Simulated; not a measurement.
# GaBPH (singlet): correlated methods under varied settings at a displaced geometry (v1)

Aim: run GaBPH (singlet) at one geometry under a spread of methods and options, and see what each costs and gives.

The runs use an electronic-structure code, Gaussian basis; the settings change from run to run.

20 further runs of the same task are left out: 1 for a known fault of the program, 7 that didn't finish, 12 set aside as unsound or not needed.

## 1. What is computed

The geometry is a PBE0/def2-TZVP stationary point (not a proven minimum) with its atoms shifted at random (size 0.040 Å). No spin-orbit coupling is included. The filled d shell of Ga may be among the frozen orbitals whatever the setting's name suggests; the logs give the count.

4 atoms, charge 0, spin multiplicity 1.

Atoms are counted from 1 here; the program's logs count them from 0.

Bond lengths: B1–P2 1.888 Å, P2–Ga3 2.494 Å, P2–H4 1.489 Å. Angles: B1–P2–Ga3 105.4°, B1–P2–H4 82.1°, Ga3–P2–H4 89.6°.

## 2. BCCD(T) on RHF/cc-pVDZ

File in.yaml:

```yaml
crystal:
  periodic: [false, false, false]
  atoms:
    - {symbol: B, position_ang: [-0.017236, -1.191248, 2.296692]}
    - {symbol: P, position_ang: [0.038820, 0.484062, 1.427371]}
    - {symbol: Ga, position_ang: [0.006263, -0.035025, -1.011480]}
    - {symbol: H, position_ang: [-1.441314, 0.324792, 1.471132]}
basis:
  gaussian: {orbitals: cc-pVDZ}
magnetization: {spin_polarized: false}
correlation: {method: bccd_t, electrons: valence}
accuracy: high
```

Launch:

```console
$ dft run in.yaml --threads 1 --pin off --events-out ev --progress --plain --max-ram 2393MiB
```

Output (excerpt; [...] marks lines left out):

```text
Functional definition: HF
  name "HF"
  cite "Fock, Z. Phys. 61, 126 (1930) doi:10.1007/BF01340294"
  parent pbe
[...]
1392 factors; integrals over basis functions are off by at most 4.4e-9 eV
[...]
mean field -62290.01377465 eV, -2289.1157845308 hartree, gradient 2.2e-8 eV, S^2 0.000000; 4 other end points of the search recorded, 0 dependent functions left out; unrestricted orbitals would lower it
15 core orbitals not correlated: weight in the atoms' cores, before any rotation towards them, 1.000 or more for the frozen orbitals, at most 0.000 for the correlated occupied ones
reference -62290.01377465 eV, -2289.1157845308 hartree; 11, 11 occupied and 38, 38 virtual orbitals, 1392 factors
second order -6.56270387 eV of doubles, -0.00000000 eV of singles
cycle   1  -7.32638398 eV  change   -7.6e-1 eV  update   1.1e-1
[...]
cycle  29  -7.79381239 eV  change    1.8e-9 eV  update   2.0e-9
perturbative correction -0.39548708 eV, -0.0145338821 hartree
Total energy: -62298.20307413 eV, -2289.4167357355 hartree
```

Wall time 8.5 s (1 thread of Arm Neoverse V1, shared host).

From the report: correlation -8.1893 eV; largest double amplitude 0.08.

## 3. CCSD(T) on UHF/cc-pVDZ

in.yaml, as its differences from that of step 2:

```diff
@@ -9,4 +9,5 @@
   gaussian: {orbitals: cc-pVDZ}
-magnetization: {spin_polarized: false}
-correlation: {method: bccd_t, electrons: valence}
+magnetization: {spin_polarized: true, initial_magnetization: 0}
+correlation: {method: ccsd_t, electrons: outside_noble_gas}
 accuracy: high
+output: {forces: true}
```

Launched as before.

Output (excerpt; [...] marks lines left out):

```text
Functional definition: HF
  name "HF"
  cite "Fock, Z. Phys. 61, 126 (1930) doi:10.1007/BF01340294"
  parent pbe
[...]
1392 factors; integrals over basis functions are off by at most 4.4e-9 eV
[...]
mean field -62290.12283121 eV, -2289.1197922854 hartree, gradient 2.9e-8 eV, S^2 0.405558; 13 other end points of the search recorded, 0 dependent functions left out
determinant -62290.12283121 eV, -2289.1197922854 hartree, with singles and doubles -62297.26445348 eV, -2289.3822420630 hartree
determinant -62288.16497373 eV, -2289.0478423499 hartree, with singles and doubles -62294.80087420 eV, -2289.2917071944 hartree
determinant -62288.02886595 eV, -2289.0428404814 hartree, with singles and doubles -62294.70505428 eV, -2289.2881858770 hartree
determinant -62287.94747387 eV, -2289.0398493776 hartree, with singles and doubles -62294.53668320 eV, -2289.2819983542 hartree
[...]
20 core orbitals not correlated: weight in the atoms' cores, before any rotation towards them, 0.999 or more for the frozen orbitals, at most 0.001 for the correlated occupied ones
reference -62290.12283121 eV, -2289.1197922854 hartree; 6, 6 occupied and 38, 38 virtual orbitals, 1392 factors
second order -5.81327952 eV of doubles, -0.00000000 eV of singles
cycle   1  -7.15055464 eV  change   -8.9e-3 eV  update   1.4e-2
[...]
cycle  35  -7.22164348 eV  change  -8.4e-10 eV  update  8.0e-10
perturbative correction -0.32550919 eV, -0.0119622422 hartree
[...]
Total energy: -62297.66998389 eV, -2289.3971450305 hartree
Atom 0 at    -0.017236    -1.191248     2.296692 Å, force    -0.018005    -0.712700     0.337732 eV/Å
Atom 1 at     0.038820     0.484062     1.427371 Å, force    -0.707704     0.663045    -0.250306 eV/Å
Atom 2 at     0.006263    -0.035025    -1.011480 Å, force    -0.003489    -0.034968    -0.059205 eV/Å
Atom 3 at    -1.441314     0.324792     1.471132 Å, force     0.729198     0.084623    -0.028222 eV/Å
Dipole moment:    -0.006978     0.282098    -0.755322 e Å
```

Wall time 65 s (1 thread of Arm Neoverse V1, shared host); peak memory 0.38 GiB.

From the report: ⟨S²⟩ of the determinant 0.406 (pure singlet: 0.00); correlation -7.5472 eV; T1 0.083; largest double amplitude 0.07.

## 4. MP2 on RHF/def2-SVP

in.yaml, as its differences from that of step 3:

```diff
@@ -8,6 +8,4 @@
 basis:
-  gaussian: {orbitals: cc-pVDZ}
-magnetization: {spin_polarized: true, initial_magnetization: 0}
-correlation: {method: ccsd_t, electrons: outside_noble_gas}
-accuracy: high
-output: {forces: true}
+  gaussian: {orbitals: def2-SVP}
+magnetization: {spin_polarized: false}
+correlation: {method: mp2, electrons: all}
```

The command is unchanged.

Output:

```text
Functional definition: HF
  name "HF"
  cite "Fock, Z. Phys. 61, 126 (1930) doi:10.1007/BF01340294"
  parent pbe
  exchange = exact_x
  correlation = 0
675 factors; integrals over basis functions are off by at most 1.3e-3 eV
mean field evaluation 1: about -62279.3644 eV, gradient 1.2e1 eV
mean field evaluation 2: about -62279.3787 eV, gradient 1.2e1 eV
mean field evaluation 4: about -62280.3616 eV, gradient 2.2e0 eV
mean field evaluation 8: about -62280.4222 eV, gradient 1.2e-1 eV
mean field evaluation 16: about -62259.6458 eV, gradient 3.2e1 eV
mean field evaluation 32: about -62264.4295 eV, gradient 1.1e1 eV
mean field -62280.42249063 eV, -2288.7633113440 hartree, gradient 1.7e-6 eV, S^2 0.000000; 2 other end points of the search recorded, 0 dependent functions left out; unrestricted orbitals would lower it
reference -62280.42249063 eV, -2288.7633113440 hartree; 26, 26 occupied and 43, 43 virtual orbitals, 675 factors
second order -11.28540029 eV of doubles, -0.00000000 eV of singles
Total energy: -62291.70789092 eV, -2289.1780421553 hartree
```

Wall time 1.4 s (1 thread of Arm Neoverse V1, shared host).

## 5. CCSD on RHF/STO-3G

in.yaml, as its differences from that of step 4:

```diff
@@ -8,4 +8,5 @@
 basis:
-  gaussian: {orbitals: def2-SVP}
+  gaussian: {orbitals: STO-3G}
 magnetization: {spin_polarized: false}
-correlation: {method: mp2, electrons: all}
+correlation: {method: ccsd, electrons: outside_noble_gas}
+output: {forces: true}
```

The command is unchanged.

Output (excerpt; [...] marks lines left out):

```text
Functional definition: HF
  name "HF"
  cite "Fock, Z. Phys. 61, 126 (1930) doi:10.1007/BF01340294"
  parent pbe
[...]
349 factors; integrals over basis functions are off by at most 6.8e-5 eV
[...]
mean field -61566.29277539 eV, -2262.5195283637 hartree, gradient 2.7e-6 eV, S^2 0.000000; 12 other end points of the search recorded, 0 dependent functions left out; unrestricted orbitals would lower it
[...]
determinant -61566.29277539 eV, -2262.5195283637 hartree, with singles and doubles -61569.95427653 eV, -2262.6540860487 hartree
determinant -61566.28105848 eV, -2262.5190977751 hartree, with singles and doubles -61569.94466263 eV, -2262.6537327443 hartree
determinant -61565.67598399 eV, -2262.4968616975 hartree, with singles and doubles -61569.38995344 eV, -2262.6333475576 hartree
determinant -61566.29277539 eV, -2262.5195283637 hartree, with singles and doubles -61569.95905165 eV, -2262.6542615310 hartree
[...]
20 core orbitals not correlated, not the lowest: weight in the atoms' cores, before any rotation towards them, 0.502 or more for the frozen orbitals, at most 0.500 for the correlated occupied ones
reference -61566.29277539 eV, -2262.5195283637 hartree; 6, 6 occupied and 7, 7 virtual orbitals, 349 factors
second order -2.41547646 eV of doubles, -0.00000000 eV of singles
cycle   1  -3.66627851 eV  change   -2.3e-6 eV  update   3.9e-6
[...]
cycle   7  -3.66628145 eV  change   -1.5e-7 eV  update   1.1e-7
[...]
WARN: the method's energy lies above the unrestricted determinant's, so it is not that of the lowest state
Total energy: -61569.95905684 eV, -2262.6542617218 hartree
Atom 0 at    -0.017236    -1.191248     2.296692 Å, force     0.223429    -0.794646     0.140493 eV/Å
Atom 1 at     0.038820     0.484062     1.427371 Å, force    -1.776332     0.088130    -2.053177 eV/Å
Atom 2 at     0.006263    -0.035025    -1.011480 Å, force     0.160865     0.222214     1.866379 eV/Å
Atom 3 at    -1.441314     0.324792     1.471132 Å, force     1.392038     0.484302     0.046305 eV/Å
Dipole moment:     0.019122     0.148592    -0.106864 e Å
```

Wall time 14 s (1 thread of Arm Neoverse V1, shared host).

From the report: correlation -3.6663 eV; T1 0.031; largest double amplitude 0.11. The report marks this result as in doubt.

## 6. MP2 on UHF/cc-pVDZ

in.yaml, as its differences from that of step 5:

```diff
@@ -8,5 +8,6 @@
 basis:
-  gaussian: {orbitals: STO-3G}
-magnetization: {spin_polarized: false}
-correlation: {method: ccsd, electrons: outside_noble_gas}
-output: {forces: true}
+  gaussian: {orbitals: cc-pVDZ}
+magnetization: {spin_polarized: true, initial_magnetization: 0}
+hamiltonian: {pseudopotentials: {relativity: scalar}}
+correlation: {method: mp2, electrons: valence}
+scf: {lower_state_search: full}
```

The command is unchanged.

Output (excerpt; [...] marks lines left out):

```text
Functional definition: HF
  name "HF"
  cite "Fock, Z. Phys. 61, 126 (1930) doi:10.1007/BF01340294"
  parent pbe
[...]
693 factors; integrals over basis functions are off by at most 1.2e-3 eV
[...]
mean field -62719.33843747 eV, -2304.8931748825 hartree, gradient 9.2e-6 eV, S^2 0.401934; 9 other end points of the search recorded, 0 dependent functions left out
15 core orbitals not correlated: weight in the atoms' cores, before any rotation towards them, 1.000 or more for the frozen orbitals, at most 0.000 for the correlated occupied ones
reference -62719.33843747 eV, -2304.8931748825 hartree; 11, 11 occupied and 38, 38 virtual orbitals, 693 factors
second order -6.28288587 eV of doubles, -0.00000000 eV of singles
Total energy: -62725.62132334 eV, -2305.1240666796 hartree
Relativity: scalar
```

Run time: 6 s. Hardware: 1 thread of Arm Neoverse V1, shared host.

From the report: ⟨S²⟩ of the determinant 0.402 (pure singlet: 0.00).

## 7. CASSCF(2,2)/6-31G

File in.yaml:

```yaml
crystal:
  periodic: [false, false, false]
  atoms:
    - {symbol: B, position_ang: [-0.017236, -1.191248, 2.296692]}
    - {symbol: P, position_ang: [0.038820, 0.484062, 1.427371]}
    - {symbol: Ga, position_ang: [0.006263, -0.035025, -1.011480]}
    - {symbol: H, position_ang: [-1.441314, 0.324792, 1.471132]}
basis:
  gaussian: {orbitals: 6-31G}
hamiltonian: {pseudopotentials: {relativity: none}}
correlation: {active_space: {window: {electrons: 2, orbitals: 2}}}
```

The command is unchanged.

Output (excerpt; [...] marks lines left out):

```text
Functional definition: HF
  name "HF"
  cite "Fock, Z. Phys. 61, 126 (1930) doi:10.1007/BF01340294"
  parent pbe
[...]
548 factors; integrals over basis functions are off by at most 4.0e-4 eV
[...]
mean field -62280.01054832 eV, -2288.7481727435 hartree, gradient 2.3e-6 eV, S^2 0.000000; 6 other end points of the search recorded, 0 dependent functions left out
reference -62280.01054832 eV, -2288.7481727435 hartree; 26, 26 occupied and 27, 27 virtual orbitals, 548 factors
state -62280.51218148 eV, -2288.7666074219 hartree
[...]
Total energy: -62280.51218148 eV, -2288.7666074219 hartree
```

Wall time 3.9 s (1 thread of Arm Neoverse V1, shared host).

From the report: 4 determinants; active occupations 1.97, 0.03.

## 8. MRCISD+Q(6,3)/STO-3G

in.yaml, as its differences from that of step 7:

```diff
@@ -8,4 +8,4 @@
 basis:
-  gaussian: {orbitals: 6-31G}
-hamiltonian: {pseudopotentials: {relativity: none}}
-correlation: {active_space: {window: {electrons: 2, orbitals: 2}}}
+  gaussian: {orbitals: STO-3G}
+correlation: {method: fic_mrcisd_q, electrons: outside_noble_gas, active_space: {window: {electrons: 6, orbitals: 3}}}
+scf: {lower_state_search: off}
```

Same command.

Output (excerpt; [...] marks lines left out):

```text
Functional definition: HF
  name "HF"
  cite "Fock, Z. Phys. 61, 126 (1930) doi:10.1007/BF01340294"
  parent pbe
[...]
349 factors; integrals over basis functions are off by at most 6.8e-5 eV
[...]
mean field -61566.29277539 eV, -2262.5195283637 hartree, gradient 2.7e-6 eV, S^2 0.000000; 0 other end points of the search recorded, 0 dependent functions left out
reference -61566.29277539 eV, -2262.5195283637 hartree; 26, 26 occupied and 7, 7 virtual orbitals, 349 factors
state -61566.29277539 eV, -2262.5195283637 hartree
contracted CI cycle   1: correlation 0.00000000 eV, 0.0000000000 hartree, residual 9.79e0 eV
contracted CI cycle   2: correlation -2.98790540 eV, -0.1098034980 hartree, residual 2.67e0 eV
contracted CI cycle   3: correlation -3.24731085 eV, -0.1193364726 hartree, residual 1.04e0 eV
contracted CI cycle   4: correlation -3.28941110 eV, -0.1208836283 hartree, residual 4.56e-1 eV
[...]
contracted CI cycle   7: correlation -3.30114758 eV, -0.1213149358 hartree, residual 4.60e-2 eV
contracted CI cycle   8: correlation -3.30127008 eV, -0.1213194378 hartree, residual 2.92e-2 eV
contracted CI cycle   9: correlation -3.30130888 eV, -0.1213208635 hartree, residual 1.46e-2 eV
contracted CI cycle  10: correlation -3.30131646 eV, -0.1213211422 hartree, residual 5.50e-3 eV
contracted CI cycle  11: correlation -3.30131770 eV, -0.1213211877 hartree, residual 2.20e-3 eV
contracted CI cycle  12: correlation -3.30131789 eV, -0.1213211947 hartree, residual 9.12e-4 eV
contracted CI cycle  13: correlation -3.30131792 eV, -0.1213211959 hartree, residual 4.08e-4 eV
state -61566.29277539 eV, -2262.5195283637 hartree; corrected -61570.08092706 eV, -2262.6587403698 hartree
WARN: 3 active orbitals are nearly empty or full. The corrections depend on them more than the energy does, and are more stable in an active space without them
Total energy: -61570.08092706 eV, -2262.6587403698 hartree
Checks for a lower state left out: stability, starts, cluster_reference, orbital_swaps, neighbouring_geometries, increment
```

It took 1.4 s on 1 thread of Arm Neoverse V1, shared host.

From the report: 1 determinant; active occupations 2.00, 2.00, 2.00. The report marks this result as in doubt.

## 9. HF/cc-pVDZ

in.yaml, as its differences from that of step 8:

```diff
@@ -8,4 +8,6 @@
 basis:
-  gaussian: {orbitals: STO-3G}
-correlation: {method: fic_mrcisd_q, electrons: outside_noble_gas, active_space: {window: {electrons: 6, orbitals: 3}}}
-scf: {lower_state_search: off}
+  gaussian: {orbitals: cc-pVDZ}
+magnetization: {spin_polarized: true, initial_magnetization: 0}
+hamiltonian: {xc: hf}
+accuracy: high
+output: {orbitals: {seedname: orbitals}}
```

The command is unchanged.

Output (excerpt; [...] marks lines left out):

```text
Functional definition: HF
  name "HF"
  cite "Fock, Z. Phys. 61, 126 (1930) doi:10.1007/BF01340294"
  parent pbe
[...]
1392 factors; integrals over basis functions are off by at most 4.4e-9 eV
[...]
mean field -62290.12283121 eV, -2289.1197922854 hartree, gradient 2.9e-8 eV, S^2 0.405558; 4 other end points of the search recorded, 0 dependent functions left out
reference -62290.12283121 eV, -2289.1197922854 hartree; 26, 26 occupied and 38, 38 virtual orbitals, 1392 factors
Total energy: -62290.12283121 eV, -2289.1197922854 hartree
```

It took 12 s on 1 thread of Arm Neoverse V1, shared host; peak memory 0.26 GiB.

From the report: ⟨S²⟩ of the determinant 0.406 (pure singlet: 0.00).

## 10. HF/def2-SVP

in.yaml, as its differences from that of step 9:

```diff
@@ -8,4 +8,4 @@
 basis:
-  gaussian: {orbitals: cc-pVDZ}
-magnetization: {spin_polarized: true, initial_magnetization: 0}
+  gaussian: {orbitals: def2-SVP}
+magnetization: {spin_polarized: false}
 hamiltonian: {xc: hf}
```

The command is unchanged.

Output:

```text
Functional definition: HF
  name "HF"
  cite "Fock, Z. Phys. 61, 126 (1930) doi:10.1007/BF01340294"
  parent pbe
  exchange = exact_x
  correlation = 0
1361 factors; integrals over basis functions are off by at most 4.6e-9 eV
mean field evaluation 1: about -62279.3375 eV, gradient 1.2e1 eV
mean field evaluation 2: about -62279.3795 eV, gradient 1.2e1 eV
mean field evaluation 4: about -62280.3619 eV, gradient 2.2e0 eV
mean field evaluation 8: about -62280.4223 eV, gradient 1.2e-1 eV
mean field evaluation 16: about -62280.4226 eV, gradient 1.9e-8 eV
mean field evaluation 32: about -62269.1795 eV, gradient 1.9e1 eV
mean field -62280.42255513 eV, -2288.7633137146 hartree, gradient 1.9e-8 eV, S^2 0.000000; 1 other end points of the search recorded, 0 dependent functions left out
reference -62280.42255513 eV, -2288.7633137146 hartree; 26, 26 occupied and 43, 43 virtual orbitals, 1361 factors
Total energy: -62280.42255513 eV, -2288.7633137146 hartree
```

It took 1.8 s on 1 thread of Arm Neoverse V1, shared host.

## 11. The runs in one table

Where basis and cores are those of an earlier RCCSDT(Q)/cc-pVDZ run (-62297.7521 eV), and the state is the same kind, the miss against it is given. † marks a result that the program doubts.

| level | correlated | functions | energy (eV) | from RCCSDT(Q) (meV) | time |
| --- | --- | --- | --- | --- | --- |
| BCCD(T) on RHF/cc-pVDZ | valence | 64 | -62298.2031 |  | 8.5 s |
| CCSD(T) on UHF/cc-pVDZ | outside noble gas | 64 | -62297.6700 | 82.2 | 65 s |
| MP2 on RHF/def2-SVP | all | 69 | -62291.7079 |  | 1.4 s |
| CCSD on RHF/STO-3G † | outside noble gas | 33 | -61569.9591 |  | 14 s |
| MP2 on UHF/cc-pVDZ (relativity set) | valence | 64 | -62725.6213 |  | 6 s |
| CASSCF(2,2)/6-31G |  | 53 | -62280.5122 |  | 3.9 s |
| MRCISD+Q(6,3)/STO-3G † | outside noble gas | 33 | -61570.0809 |  | 1.4 s |
| HF/cc-pVDZ |  | 64 | -62290.1228 | 7629.3 | 12 s |
| HF/def2-SVP |  | 69 | -62280.4226 |  | 1.8 s |

## 12. What came out

| quantity | value |
| --- | --- |
| runs | 9 |
| quickest | MP2 on RHF/def2-SVP, 1.4 s |
| slowest | CCSD(T) on UHF/cc-pVDZ, 65 s |

**Reading.** Total energies in different bases, with other cores or another treatment of relativity can't be set against each other. CCSD(T) on UHF/cc-pVDZ took 47 times as long as MP2 on RHF/def2-SVP; the jobs differ in more than the method. Hartree-Fock, CASSCF and CASCI lack dynamic correlation by design.
